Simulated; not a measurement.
# BeNa− (triplet): correlated methods under varied settings at distance Be1–Na2 = 7.528 Å

What do other methods and options give for BeNa− (triplet) at this geometry, and how long do they take?

Program: an electronic-structure code, Gaussian basis. Level of theory: the settings change from run to run. These are calculated values, not measurements.

46 further runs of the same task are left out: 22 for a known fault of the program, 18 that didn't finish, 6 set aside as unsound or not needed.

## 1. The geometry

The geometry derives from a PBE0/def2-TZVPD stationary point (not a proven minimum). One bond is set to the value named and the two fragments are kept rigid.

2 atoms, charge -1, spin multiplicity 3.

Atoms are counted from 1 here; the program's logs count them from 0.

No contacts short enough for the rule that draws bonds.

## 2. BCCD on UHF/STO-3G

in.yaml

```yaml
crystal:
  periodic: [false, false, false]
  atoms:
    - {symbol: Be, position_ang: [0.000000, 0.000000, 0.000000]}
    - {symbol: Na, position_ang: [0.000000, 0.000000, 7.528000]}
basis:
  gaussian: {orbitals: STO-3G, point_charges: [{charge: -1.00, position_ang: [4.267, 0.320, -0.874]}]}
total_charge: -1
magnetization: {spin_polarized: true, initial_magnetization: 2}
correlation: {method: bccd, electrons: valence, diis_vectors: 1}
scf: {lower_state_search: light}
```

On the command line:

```console
dft run in.yaml --threads 1 --pin off --events-out ev --progress --plain --max-ram 2393MiB
```

What it wrote:

```text
Functional definition: HF
  name "HF"
  cite "Fock, Z. Phys. 61, 126 (1930) doi:10.1007/BF01340294"
  parent pbe
  exchange = exact_x
  correlation = 0
140 factors; integrals over basis functions are off by at most 4.6e-5 eV
mean field evaluation 1: about -4725.8114 eV, gradient 3.4e0 eV
mean field evaluation 2: about -4726.0879 eV, gradient 3.4e0 eV
mean field evaluation 4: about -4726.1389 eV, gradient 2.0e-1 eV
mean field evaluation 8: about -4726.1500 eV, gradient 4.8e-2 eV
mean field evaluation 16: about -4726.1508 eV, gradient 6.8e-7 eV
mean field evaluation 32: about -4726.1513 eV, gradient 8.0e-4 eV
mean field evaluation 64: about -4726.1508 eV, gradient 1.0e-5 eV
mean field evaluation 96: about -4726.1186 eV, gradient 4.1e-1 eV
mean field evaluation 128: about -4726.1496 eV, gradient 6.3e-2 eV
mean field evaluation 160: about -4725.9655 eV, gradient 1.0e-3 eV
mean field evaluation 192: about -4726.1394 eV, gradient 2.1e-1 eV
mean field evaluation 224: about -4725.9655 eV, gradient 6.7e-4 eV
mean field evaluation 256: about -4725.0763 eV, gradient 2.4e-3 eV
mean field evaluation 288: about -4725.0892 eV, gradient 1.9e-1 eV
mean field -4726.15129007 eV, -173.6828564095 hartree, gradient 1.8e-6 eV, S^2 2.063954; 17 other end points of the search recorded, 0 dependent functions left out
determinant -4726.15129007 eV, -173.6828564095 hartree, with singles and doubles -4728.16810667 eV, -173.7569730527 hartree
determinant -4726.15080455 eV, -173.6828385671 hartree, with singles and doubles -4728.16767219 eV, -173.7569570857 hartree
determinant -4725.96551528 eV, -173.6760293121 hartree, with singles and doubles -4728.01754347 eV, -173.7514399572 hartree
determinant -4725.27787617 eV, -173.6507590409 hartree, with singles and doubles -4726.40572403 eV, -173.6922066851 hartree
determinant -4725.07672375 eV, -173.6433668260 hartree, with singles and doubles -4726.20457682 eV, -173.6848146615 hartree
determinant -4725.07624558 eV, -173.6433492534 hartree, with singles and doubles -4726.20414816 eV, -173.6847989085 hartree
determinant -4726.15129007 eV, -173.6828564095 hartree, with singles and doubles -4728.17228659 eV, -173.7571266620 hartree
determinant -4726.15080455 eV, -173.6828385671 hartree, with singles and doubles -4728.17185173 eV, -173.7571106812 hartree
determinant -4725.96551528 eV, -173.6760293121 hartree, with singles and doubles -4728.01663284 eV, -173.7514064920 hartree
1 core orbitals not correlated: weight in the atoms' cores, before any rotation towards them, 1.000 or more for the frozen orbitals, at most 0.000 for the correlated occupied ones
reference -4726.15129007 eV, -173.6828564095 hartree; 8, 6 occupied and 5, 7 virtual orbitals, 140 factors
second order -1.46329784 eV of doubles, -0.00000000 eV of singles
cycle   1  -2.03136318 eV  change   -1.0e-2 eV  update   1.0e-2
cycle   2  -2.01455118 eV  change    1.7e-2 eV  update   5.7e-3
cycle   3  -2.01132895 eV  change    3.2e-3 eV  update   3.0e-3
cycle   4  -2.00939231 eV  change    1.9e-3 eV  update   1.5e-3
cycle   5  -2.01075088 eV  change   -1.4e-3 eV  update   9.3e-4
cycle   6  -2.01121977 eV  change   -4.7e-4 eV  update   6.5e-4
cycle   7  -2.01210605 eV  change   -8.9e-4 eV  update   4.6e-4
cycle   8  -2.01208835 eV  change    1.8e-5 eV  update   2.9e-4
cycle   9  -2.01207234 eV  change    1.6e-5 eV  update   1.6e-4
cycle  10  -2.01189085 eV  change    1.8e-4 eV  update   8.2e-5
cycle  11  -2.01184814 eV  change    4.3e-5 eV  update   5.5e-5
cycle  12  -2.01180879 eV  change    3.9e-5 eV  update   4.5e-5
cycle  13  -2.01181250 eV  change   -3.7e-6 eV  update   3.8e-5
cycle  14  -2.01181704 eV  change   -4.5e-6 eV  update   3.2e-5
cycle  15  -2.01183151 eV  change   -1.4e-5 eV  update   2.6e-5
cycle  16  -2.01183243 eV  change   -9.2e-7 eV  update   2.0e-5
cycle  17  -2.01183340 eV  change   -9.7e-7 eV  update   1.8e-5
cycle  18  -2.01183368 eV  change   -2.8e-7 eV  update   1.6e-5
cycle  19  -2.01183391 eV  change   -2.4e-7 eV  update   1.4e-5
cycle  20  -2.01183370 eV  change    2.1e-7 eV  update   1.2e-5
cycle  21  -2.01183362 eV  change    8.1e-8 eV  update   1.0e-5
Total energy: -4728.16312369 eV, -173.7567899314 hartree
```

Wall time 1 s (1 thread of Arm Neoverse V1, shared host).

From the report: ⟨S²⟩ of the determinant 2.064 (pure triplet: 2.00); correlation -2.0118 eV; largest double amplitude 0.20.

## 3. CCSDT(Q)/B on ROHF/def2-mTZVP

in.yaml

```yaml
crystal:
  periodic: [false, false, false]
  atoms:
    - {symbol: Be, position_ang: [0.000000, 0.000000, 0.000000]}
    - {symbol: Na, position_ang: [0.000000, 0.000000, 7.528000]}
basis:
  gaussian: {orbitals: def2-mTZVP}
total_charge: -1
magnetization: {spin_polarized: false, initial_magnetization: 2}
correlation: {method: ccsdt_q_b, electrons: outside_noble_gas}
```

The command is unchanged.

What it wrote:

```text
Functional definition: HF
  name "HF"
  cite "Fock, Z. Phys. 61, 126 (1930) doi:10.1007/BF01340294"
  parent pbe
  exchange = exact_x
  correlation = 0
466 factors; integrals over basis functions are off by at most 8.8e-8 eV
mean field evaluation 1: about -4799.2817 eV, gradient 2.3e0 eV
mean field evaluation 2: about -4799.2981 eV, gradient 2.3e0 eV
mean field evaluation 4: about -4799.2401 eV, gradient 3.9e0 eV
mean field evaluation 8: about -4799.5430 eV, gradient 1.6e0 eV
mean field evaluation 16: about -4799.5676 eV, gradient 1.6e-6 eV
mean field evaluation 32: about -4799.6420 eV, gradient 8.8e-5 eV
mean field evaluation 64: about -4799.3778 eV, gradient 1.6e-1 eV
mean field evaluation 96: about -4799.3893 eV, gradient 8.6e-1 eV
mean field evaluation 128: about -4799.5089 eV, gradient 1.4e0 eV
mean field evaluation 160: about -4799.6417 eV, gradient 4.2e-2 eV
mean field evaluation 192: about -4799.5260 eV, gradient 1.1e0 eV
mean field evaluation 224: about -4799.5632 eV, gradient 4.2e-1 eV
mean field evaluation 256: about -4799.5557 eV, gradient 5.5e-1 eV
mean field evaluation 288: about -4798.9100 eV, gradient 2.3e-2 eV
mean field evaluation 320: about -4799.4909 eV, gradient 9.1e-1 eV
mean field evaluation 352: about -4798.8232 eV, gradient 6.4e-1 eV
mean field evaluation 384: about -4797.3081 eV, gradient 2.3e-1 eV
mean field evaluation 416: about -4797.2869 eV, gradient 1.5e-2 eV
mean field evaluation 448: about -4797.2247 eV, gradient 2.3e0 eV
mean field evaluation 480: about -4797.1392 eV, gradient 1.2e-2 eV
mean field evaluation 512: about -4796.5546 eV, gradient 1.5e-1 eV
mean field evaluation 544: about -4796.1344 eV, gradient 1.1e-3 eV
mean field evaluation 576: about -4795.8829 eV, gradient 4.9e-2 eV
mean field evaluation 608: about -4799.5904 eV, gradient 3.9e-1 eV
mean field evaluation 640: about -4799.3633 eV, gradient 9.4e-3 eV
mean field evaluation 672: about -4799.4948 eV, gradient 1.4e0 eV
mean field evaluation 704: about -4798.8875 eV, gradient 5.7e-1 eV
mean field evaluation 736: about -4797.2759 eV, gradient 5.9e-1 eV
mean field evaluation 768: about -4797.2826 eV, gradient 6.4e-4 eV
mean field evaluation 800: about -4797.1392 eV, gradient 1.5e-4 eV
mean field evaluation 832: about -4799.5676 eV, gradient 1.4e-6 eV
mean field -4799.64200452 eV, -176.3835903519 hartree, gradient 2.3e-6 eV, S^2 2.000000; 29 other end points of the search recorded, 0 dependent functions left out
mean field evaluation 864: about -4798.5988 eV, gradient 4.8e0 eV
mean field evaluation 896: about -4799.3681 eV, gradient 3.2e-2 eV
mean field evaluation 928: about -4799.3709 eV, gradient 8.5e-3 eV
mean field evaluation 960: about -4799.6067 eV, gradient 3.0e-1 eV
mean field evaluation 992: about -4799.6353 eV, gradient 3.4e-1 eV
mean field evaluation 1024: about -4799.3814 eV, gradient 3.7e-1 eV
mean field evaluation 1056: about -4799.6553 eV, gradient 3.4e-1 eV
mean field evaluation 1088: about -4799.6450 eV, gradient 2.1e-1 eV
mean field evaluation 1120: about -4799.5739 eV, gradient 3.2e-1 eV
determinant -4799.64200452 eV, -176.3835903519 hartree, with singles and doubles -4800.70759641 eV, -176.4227501314 hartree
determinant -4799.56761242 eV, -176.3808564925 hartree, with singles and doubles -4800.52150613 eV, -176.4159114399 hartree
determinant -4799.36328978 eV, -176.3733477741 hartree, with singles and doubles -4800.57118861 eV, -176.4177372373 hartree
determinant -4799.27084659 eV, -176.3699505496 hartree, with singles and doubles -4800.53677070 eV, -176.4164724024 hartree
determinant -4798.91002598 eV, -176.3566906367 hartree, with singles and doubles -4799.54658632 eV, -176.3800837977 hartree
determinant -4798.83815448 eV, -176.3540494079 hartree, with singles and doubles -4799.46776046 eV, -176.3771870008 hartree
determinant -4798.09801436 eV, -176.3268497602 hartree, with singles and doubles -4799.37973502 eV, -176.3739521254 hartree
determinant -4797.31592875 eV, -176.2981086441 hartree, with singles and doubles -4798.28847330 eV, -176.3338489970 hartree
determinant -4797.28697333 eV, -176.2970445518 hartree, with singles and doubles -4798.23508499 eV, -176.3318870129 hartree
determinant -4797.28258321 eV, -176.2968832181 hartree, with singles and doubles -4798.22693801 eV, -176.3315876168 hartree
determinant -4797.13921664 eV, -176.2916145937 hartree, with singles and doubles -4798.08604888 eV, -176.3264100369 hartree
determinant -4797.11491926 eV, -176.2907216817 hartree, with singles and doubles -4798.07582464 eV, -176.3260343030 hartree
determinant -4796.64069468 eV, -176.2732942497 hartree, with singles and doubles -4797.93788460 eV, -176.3209650998 hartree
determinant -4796.58338597 eV, -176.2711881934 hartree, with singles and doubles -4797.83850420 eV, -176.3173129378 hartree
determinant -4796.51420286 eV, -176.2686457610 hartree, with singles and doubles -4797.70671282 eV, -176.3124696938 hartree
determinant -4799.64200452 eV, -176.3835903519 hartree, with singles and doubles -4800.73209403 eV, -176.4236504026 hartree
determinant -4799.56761242 eV, -176.3808564925 hartree, with singles and doubles -4800.52136517 eV, -176.4159062599 hartree
determinant -4799.36328978 eV, -176.3733477741 hartree, with singles and doubles -4800.57620824 eV, -176.4179217056 hartree
determinant -4799.27084659 eV, -176.3699505496 hartree, with singles and doubles -4800.51047641 eV, -176.4155061054 hartree
mean field evaluation 1152: about -4799.5049 eV, gradient 8.1e-1 eV
mean field evaluation 1184: about -4799.6420 eV, gradient 2.3e-6 eV
6 core orbitals not correlated: weight in the atoms' cores, before any rotation towards them, 1.000 or more for the frozen orbitals, at most 0.000 for the correlated occupied ones
reference -4799.64200452 eV, -176.3835903519 hartree; 3, 1 occupied and 16, 18 virtual orbitals, 466 factors
second order -0.56167699 eV of doubles, -0.00371356 eV of singles
cycle   1  -0.80150236 eV  change   -2.4e-1 eV  update   8.0e-2
cycle   2  -1.01270647 eV  change   -2.1e-1 eV  update   5.1e-2
cycle   3  -1.03205825 eV  change   -1.9e-2 eV  update   3.6e-2
cycle   4  -1.05733870 eV  change   -2.5e-2 eV  update   3.3e-2
cycle   5  -1.09494309 eV  change   -3.8e-2 eV  update   2.9e-2
cycle   6  -1.12232408 eV  change   -2.7e-2 eV  update   2.4e-2
cycle   7  -1.11388780 eV  change    8.4e-3 eV  update   1.8e-2
cycle   8  -1.12758759 eV  change   -1.4e-2 eV  update   1.8e-2
cycle   9  -1.14910415 eV  change   -2.2e-2 eV  update   7.5e-3
cycle  10  -1.14472358 eV  change    4.4e-3 eV  update   4.2e-3
cycle  11  -1.14728375 eV  change   -2.6e-3 eV  update   2.5e-3
cycle  12  -1.14897804 eV  change   -1.7e-3 eV  update   1.2e-3
cycle  13  -1.14877909 eV  change    2.0e-4 eV  update   8.9e-4
cycle  14  -1.14841674 eV  change    3.6e-4 eV  update   2.8e-4
cycle  15  -1.14842992 eV  change   -1.3e-5 eV  update   1.7e-4
cycle  16  -1.14851156 eV  change   -8.2e-5 eV  update   1.1e-4
cycle  17  -1.14854782 eV  change   -3.6e-5 eV  update   9.5e-5
cycle  18  -1.14854263 eV  change    5.2e-6 eV  update   5.3e-5
cycle  19  -1.14851255 eV  change    3.0e-5 eV  update   3.9e-5
cycle  20  -1.14850536 eV  change    7.2e-6 eV  update   1.6e-5
cycle  21  -1.14850004 eV  change    5.3e-6 eV  update   1.4e-5
cycle  22  -1.14850428 eV  change   -4.2e-6 eV  update   7.6e-6
cycle  23  -1.14850697 eV  change   -2.7e-6 eV  update   4.6e-6
cycle  24  -1.14850938 eV  change   -2.4e-6 eV  update   3.4e-6
cycle  25  -1.14851006 eV  change   -6.8e-7 eV  update   2.3e-6
cycle  26  -1.14850993 eV  change    1.3e-7 eV  update   7.9e-7
cycle  27  -1.14850940 eV  change    5.3e-7 eV  update   5.5e-7
cycle  28  -1.14850904 eV  change    3.6e-7 eV  update   4.0e-7
perturbative correction -0.00065090 eV, -0.0000239201 hartree
Total energy: -4800.79116446 eV, -176.4258212008 hartree
```

Run time: 4.6 s. Hardware: 1 thread of Arm Neoverse V1, shared host.

From the report: correlation -1.1492 eV; T1 0.240; largest double amplitude 0.15.

## 4. CCSDT(Q) on ROHF/pcseg-2

in.yaml

```yaml
crystal:
  periodic: [false, false, false]
  atoms:
    - {symbol: Be, position_ang: [0.000000, 0.000000, 0.000000]}
    - {symbol: Na, position_ang: [0.000000, 0.000000, 7.528000]}
basis:
  gaussian: {orbitals: pcseg-2}
total_charge: -1
magnetization: {spin_polarized: false, initial_magnetization: 2}
correlation: {method: ccsdt_q, electrons: outside_noble_gas}
accuracy: high
output: {forces: true}
```

Launched as before.

What it wrote:

```text
Functional definition: HF
  name "HF"
  cite "Fock, Z. Phys. 61, 126 (1930) doi:10.1007/BF01340294"
  parent pbe
  exchange = exact_x
  correlation = 0
524 factors; integrals over basis functions are off by at most 2.8e-9 eV
mean field evaluation 1: about -4799.5347 eV, gradient 2.3e0 eV
mean field evaluation 2: about -4799.5402 eV, gradient 2.4e0 eV
mean field evaluation 4: about -4799.5823 eV, gradient 1.7e0 eV
mean field evaluation 8: about -4799.5823 eV, gradient 1.7e0 eV
mean field evaluation 16: about -4799.6345 eV, gradient 2.5e-8 eV
mean field evaluation 32: about -4799.7539 eV, gradient 5.7e-3 eV
mean field evaluation 64: about -4799.6341 eV, gradient 1.1e-1 eV
mean field evaluation 96: about -4799.7539 eV, gradient 1.5e-3 eV
mean field evaluation 128: about -4799.6211 eV, gradient 6.9e-1 eV
mean field evaluation 160: about -4799.6358 eV, gradient 1.0e0 eV
mean field evaluation 192: about -4799.6343 eV, gradient 7.6e-2 eV
mean field evaluation 224: about -4799.1906 eV, gradient 3.1e-2 eV
mean field evaluation 256: about -4798.6601 eV, gradient 8.0e-2 eV
mean field evaluation 288: about -4797.2086 eV, gradient 2.1e-2 eV
mean field evaluation 320: about -4797.3797 eV, gradient 3.7e-1 eV
mean field evaluation 352: about -4797.2318 eV, gradient 2.9e-1 eV
mean field evaluation 384: about -4797.0836 eV, gradient 4.0e-1 eV
mean field evaluation 416: about -4799.6137 eV, gradient 6.4e-1 eV
mean field evaluation 448: about -4799.3594 eV, gradient 1.1e0 eV
mean field evaluation 480: about -4798.4916 eV, gradient 2.2e0 eV
mean field evaluation 512: about -4798.6610 eV, gradient 4.4e-4 eV
mean field evaluation 544: about -4797.4754 eV, gradient 4.6e-1 eV
mean field evaluation 576: about -4797.5162 eV, gradient 2.1e-2 eV
mean field evaluation 608: about -4798.6610 eV, gradient 2.2e-4 eV
mean field -4799.75387152 eV, -176.3877013885 hartree, gradient 1.3e-8 eV, S^2 2.000000; 28 other end points of the search recorded, 0 dependent functions left out
mean field evaluation 640: about -4799.6349 eV, gradient 1.7e-3 eV
mean field evaluation 672: about -4799.7679 eV, gradient 6.3e-4 eV
mean field evaluation 704: about -4799.7470 eV, gradient 2.7e-1 eV
mean field evaluation 736: about -4799.7602 eV, gradient 4.2e-1 eV
mean field evaluation 768: about -4799.5200 eV, gradient 7.7e-4 eV
mean field evaluation 800: about -4799.7678 eV, gradient 1.4e-2 eV
determinant -4799.75387152 eV, -176.3877013885 hartree, with singles and doubles -4800.99372605 eV, -176.4332652018 hartree
determinant -4799.63446754 eV, -176.3833133732 hartree, with singles and doubles -4800.84143274 eV, -176.4276685259 hartree
determinant -4799.49397650 eV, -176.3781504225 hartree, with singles and doubles -4800.61945748 eV, -176.4195110855 hartree
determinant -4799.19057365 eV, -176.3670005735 hartree, with singles and doubles -4800.47127313 eV, -176.4140654114 hartree
determinant -4798.66104993 eV, -176.3475409356 hartree, with singles and doubles -4799.42239873 eV, -176.3755199880 hartree
determinant -4798.58144609 eV, -176.3446155484 hartree, with singles and doubles -4799.33907410 eV, -176.3724578642 hartree
determinant -4798.47009825 eV, -176.3405235910 hartree, with singles and doubles -4799.69297665 eV, -176.3854635431 hartree
determinant -4797.85797633 eV, -176.3180285253 hartree, with singles and doubles -4799.19039531 eV, -176.3669940194 hartree
determinant -4797.51620302 eV, -176.3054685876 hartree, with singles and doubles -4798.68464328 eV, -176.3484079752 hartree
determinant -4797.42661527 eV, -176.3021762987 hartree, with singles and doubles -4798.52928236 eV, -176.3426985666 hartree
determinant -4797.41857765 eV, -176.3018809217 hartree, with singles and doubles -4798.51842380 eV, -176.3422995219 hartree
determinant -4797.30683993 eV, -176.2977746362 hartree, with singles and doubles -4798.48578570 eV, -176.3411000939 hartree
determinant -4797.25225720 eV, -176.2957687577 hartree, with no singles and doubles
determinant -4797.20865098 eV, -176.2941662588 hartree, with no singles and doubles
determinant -4797.03766047 eV, -176.2878824732 hartree, with singles and doubles -4798.26447218 eV, -176.3329669723 hartree
determinant -4799.75387152 eV, -176.3877013885 hartree, with singles and doubles -4800.95925134 eV, -176.4319982797 hartree
determinant -4799.63446754 eV, -176.3833133732 hartree, with singles and doubles -4800.80600668 eV, -176.4263666423 hartree
determinant -4799.49397650 eV, -176.3781504225 hartree, with singles and doubles -4800.59888574 eV, -176.4187550880 hartree
determinant -4799.19057365 eV, -176.3670005735 hartree, with singles and doubles -4800.44857027 eV, -176.4132310967 hartree
determinant -4799.75387152 eV, -176.3877013885 hartree, with singles and doubles -4800.95660525 eV, -176.4319010376 hartree
determinant -4799.63446754 eV, -176.3833133732 hartree, with singles and doubles -4800.80390158 eV, -176.4262892815 hartree
determinant -4799.49397650 eV, -176.3781504225 hartree, with singles and doubles -4800.57588527 eV, -176.4179098365 hartree
determinant -4799.19057365 eV, -176.3670005735 hartree, with singles and doubles -4800.44440919 eV, -176.4130781798 hartree
6 core orbitals not correlated: weight in the atoms' cores, before any rotation towards them, 1.000 or more for the frozen orbitals, at most 0.000 for the correlated occupied ones
reference -4799.75387152 eV, -176.3877013885 hartree; 3, 1 occupied and 25, 27 virtual orbitals, 524 factors
second order -0.69487165 eV of doubles, -0.00074416 eV of singles
cycle   1  -0.94002958 eV  change   -2.4e-1 eV  update   8.1e-2
cycle   2  -1.19964666 eV  change   -2.6e-1 eV  update   4.6e-2
cycle   3  -1.21267702 eV  change   -1.3e-2 eV  update   1.3e-2
cycle   4  -1.21892442 eV  change   -6.2e-3 eV  update   1.0e-2
cycle   5  -1.22321725 eV  change   -4.3e-3 eV  update   8.5e-3
cycle   6  -1.21869701 eV  change    4.5e-3 eV  update   4.8e-3
cycle   7  -1.21903592 eV  change   -3.4e-4 eV  update   2.2e-3
cycle   8  -1.21994542 eV  change   -9.1e-4 eV  update   7.7e-4
cycle   9  -1.21904427 eV  change    9.0e-4 eV  update   3.6e-4
cycle  10  -1.21917247 eV  change   -1.3e-4 eV  update   1.6e-4
cycle  11  -1.21920181 eV  change   -2.9e-5 eV  update   9.0e-5
cycle  12  -1.21924348 eV  change   -4.2e-5 eV  update   5.4e-5
cycle  13  -1.21923119 eV  change    1.2e-5 eV  update   4.1e-5
cycle  14  -1.21922737 eV  change    3.8e-6 eV  update   2.3e-5
cycle  15  -1.21922430 eV  change    3.1e-6 eV  update   1.2e-5
cycle  16  -1.21922558 eV  change   -1.3e-6 eV  update   7.1e-6
cycle  17  -1.21922943 eV  change   -3.9e-6 eV  update   3.7e-6
cycle  18  -1.21922944 eV  change   -4.2e-9 eV  update   1.5e-6
cycle  19  -1.21922972 eV  change   -2.9e-7 eV  update   8.8e-7
cycle  20  -1.21922977 eV  change   -4.5e-8 eV  update   5.1e-7
cycle  21  -1.21922979 eV  change   -2.6e-8 eV  update   2.8e-7
cycle  22  -1.21922985 eV  change   -5.6e-8 eV  update   1.2e-7
cycle  23  -1.21922993 eV  change   -8.6e-8 eV  update   6.6e-8
cycle  24  -1.21923000 eV  change   -6.2e-8 eV  update   4.4e-8
cycle  25  -1.21923002 eV  change   -2.7e-8 eV  update   2.9e-8
cycle  26  -1.21922998 eV  change    4.1e-8 eV  update   2.8e-8
cycle  27  -1.21922996 eV  change    2.5e-8 eV  update   1.6e-8
cycle  28  -1.21922994 eV  change    1.3e-8 eV  update   9.5e-9
cycle  29  -1.21922994 eV  change    3.8e-9 eV  update   5.6e-9
cycle  30  -1.21922994 eV  change  -1.8e-10 eV  update   3.7e-9
cycle  31  -1.21922994 eV  change   -1.6e-9 eV  update   2.5e-9
cycle  32  -1.21922994 eV  change   -1.2e-9 eV  update   1.6e-9
cycle  33  -1.21922994 eV  change  -3.1e-10 eV  update  7.9e-10
cycle  34  -1.21922994 eV  change  -7.3e-11 eV  update  4.6e-10
perturbative correction -0.00003016 eV, -0.0000011082 hartree
the calculation of the forces begins
Total energy: -4800.97313162 eV, -176.4325083707 hartree
Atom 0 at     0.000000     0.000000     0.000000 Å, force    -0.000000    -0.000000     0.129509 eV/Å
Atom 1 at     0.000000     0.000000     7.528000 Å, force     0.000000     0.000000    -0.129509 eV/Å
Dipole moment:    -0.000000    -0.000000     0.329158 e Å
```

Wall time 17 s (1 thread of Arm Neoverse V1, shared host).

From the report: correlation -1.2193 eV; T1 0.061; largest double amplitude 0.14.

(Part 1 of 2 ends here.)
